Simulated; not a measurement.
# Ionisation energy and size from Zr⁴⁺ to Cd⁴⁺

Aim: how ionisation energy and size change along these elements, and how far this level of theory lands from NIST. Each species and its ion are run in their NIST ground configurations.

The numbers are computed with a radial shooting solver on a logarithmic mesh, Libxc functionals (Dirac Kohn-Sham, BLYP, spin-unpolarised, spherical densities, point nucleus; open shells fill j = l - 1/2 first), except any that are marked as measured or tabulated.

**1. Starting point**

| Quantity | Value |
| --- | --- |
| species | Zr⁴⁺, Nb⁴⁺, Mo⁴⁺, Tc⁴⁺, Ru⁴⁺, Rh⁴⁺, Pd⁴⁺, Ag⁴⁺, Cd⁴⁺ |
| runs | 18, each species and its next ion |

**2. Zr⁴⁺, [Kr]**

The run's settings:

```text
Z 40
configuration [Kr]
relativity Dirac
functional b88,lyp
spin unpolarised
j_filling energy
nucleus point
c 137.035999084
```

**3. Zr⁵⁺, [Ar] 3d10 4s2 4p5**

Input: that of step 2 with these lines changed.

```diff
@@ -1,3 +1,3 @@
 Z 40
-configuration [Kr]
+configuration [Ar] 3d10 4s2 4p5
 relativity Dirac
```

**4. Nb⁴⁺, [Kr] 4d1**

The run's settings:

```text
Z 41
configuration [Kr] 4d1
relativity Dirac
functional b88,lyp
spin unpolarised
j_filling energy
nucleus point
c 137.035999084
```

**5. Nb⁵⁺, [Kr]**

Input: that of step 4 with these lines changed.

```diff
@@ -1,3 +1,3 @@
 Z 41
-configuration [Kr] 4d1
+configuration [Kr]
 relativity Dirac
```

**6. Mo⁴⁺, [Kr] 4d2**

Input: that of step 5 with these lines changed.

```diff
@@ -1,3 +1,3 @@
-Z 41
-configuration [Kr]
+Z 42
+configuration [Kr] 4d2
 relativity Dirac
```

**7. Mo⁵⁺, [Kr] 4d1**

Input: that of step 6 with these lines changed.

```diff
@@ -1,3 +1,3 @@
 Z 42
-configuration [Kr] 4d2
+configuration [Kr] 4d1
 relativity Dirac
```

**8. Tc⁴⁺, [Kr] 4d3**

Input: that of step 7 with these lines changed.

```diff
@@ -1,3 +1,3 @@
-Z 42
-configuration [Kr] 4d1
+Z 43
+configuration [Kr] 4d3
 relativity Dirac
```

**9. Tc⁵⁺, [Kr] 4d2**

Input: that of step 8 with these lines changed.

```diff
@@ -1,3 +1,3 @@
 Z 43
-configuration [Kr] 4d3
+configuration [Kr] 4d2
 relativity Dirac
```

**10. Ru⁴⁺, [Kr] 4d4**

Input: that of step 9 with these lines changed.

```diff
@@ -1,3 +1,3 @@
-Z 43
-configuration [Kr] 4d2
+Z 44
+configuration [Kr] 4d4
 relativity Dirac
```

**11. Ru⁵⁺, [Kr] 4d3**

Input: that of step 10 with these lines changed.

```diff
@@ -1,3 +1,3 @@
 Z 44
-configuration [Kr] 4d4
+configuration [Kr] 4d3
 relativity Dirac
```

**12. Rh⁴⁺, [Kr] 4d5**

Input: that of step 11 with these lines changed.

```diff
@@ -1,3 +1,3 @@
-Z 44
-configuration [Kr] 4d3
+Z 45
+configuration [Kr] 4d5
 relativity Dirac
```

**13. Rh⁵⁺, [Kr] 4d4**

Input: that of step 12 with these lines changed.

```diff
@@ -1,3 +1,3 @@
 Z 45
-configuration [Kr] 4d5
+configuration [Kr] 4d4
 relativity Dirac
```

**14. Pd⁴⁺, [Kr] 4d6**

Input: that of step 13 with these lines changed.

```diff
@@ -1,3 +1,3 @@
-Z 45
-configuration [Kr] 4d4
+Z 46
+configuration [Kr] 4d6
 relativity Dirac
```

**15. Pd⁵⁺, [Kr] 4d5**

Input: that of step 14 with these lines changed.

```diff
@@ -1,3 +1,3 @@
 Z 46
-configuration [Kr] 4d6
+configuration [Kr] 4d5
 relativity Dirac
```

**16. Ag⁴⁺, [Kr] 4d7**

Input: that of step 15 with these lines changed.

```diff
@@ -1,3 +1,3 @@
-Z 46
-configuration [Kr] 4d5
+Z 47
+configuration [Kr] 4d7
 relativity Dirac
```

**17. Ag⁵⁺, [Kr] 4d6**

Input: that of step 16 with these lines changed.

```diff
@@ -1,3 +1,3 @@
 Z 47
-configuration [Kr] 4d7
+configuration [Kr] 4d6
 relativity Dirac
```

**18. Cd⁴⁺, [Kr] 4d8**

Input: that of step 17 with these lines changed.

```diff
@@ -1,3 +1,3 @@
-Z 47
-configuration [Kr] 4d6
+Z 48
+configuration [Kr] 4d8
 relativity Dirac
```

**19. Cd⁵⁺, [Kr] 4d7**

Input: that of step 18 with these lines changed.

```diff
@@ -1,3 +1,3 @@
 Z 48
-configuration [Kr] 4d8
+configuration [Kr] 4d7
 relativity Dirac
```

What does the calculation give? Wanted: for each run, species; configuration; Δ-SCF; NIST; −ε(HOMO); its level; widest level; its <r>.

The runs gave:

```tsv
species	configuration	Δ-SCF (eV)	NIST (eV)	−ε(HOMO) (eV)	its level	widest level	its <r> (bohr)
Zr⁴⁺	[Kr]	80.086	80.35 (semi-emp.)	71.955	4p3/2	4p3/2	1.33
Nb⁴⁺	[Kr] 4d1	50.348	50.573 (exp.)	43.448	4d3/2	4d3/2	1.61
Mo⁴⁺	[Kr] 4d2	53.511	54.42 (semi-emp.)	46.325	4d3/2	4d3/2	1.52
Tc⁴⁺	[Kr] 4d3	56.609	57 (theory)	49.138	4d3/2	4d3/2	1.44
Ru⁴⁺	[Kr] 4d4	59.649	59 (theory)	51.897	4d3/2	4d3/2	1.37
Rh⁴⁺	[Kr] 4d5	62.106	63 (theory)	54.123	4d5/2	4d5/2	1.32
Pd⁴⁺	[Kr] 4d6	65.024	61 (theory)	56.768	4d5/2	4d5/2	1.26
Ag⁴⁺	[Kr] 4d7	67.907	65 (theory)	59.382	4d5/2	4d5/2	1.21
Cd⁴⁺	[Kr] 4d8	70.760	68 (theory)	61.968	4d5/2	4d5/2	1.16
```

In words: Reference values: NIST Atomic Spectra Database (exp. measured, semi-emp. semi-empirical, theory a theoretical value adopted there). By these runs, which need not match the measured order, Zr⁴⁺ holds its electron most tightly (80.086 eV) and Nb⁴⁺ least (50.348 eV); the widest outer orbital is the 4d3/2 of Nb⁴⁺. Against the measured or semi-empirical entries the Δ-SCF values err by -0.8 % on average (signed), at worst -1.7 % (Mo⁴⁺). Spin polarisation and multiplet splitting are left out, so open shells lie too high by an amount that depends on their filling.

**Sources of the measured values.**

NIST Atomic Spectra Database reports: ionisation energy of Nb⁴⁺ 50.5728 eV.

Timing: 18 timed runs behind this took 0.11 to 0.12 s of wall time each (median 0.11 s), on one thread (processor not recorded).
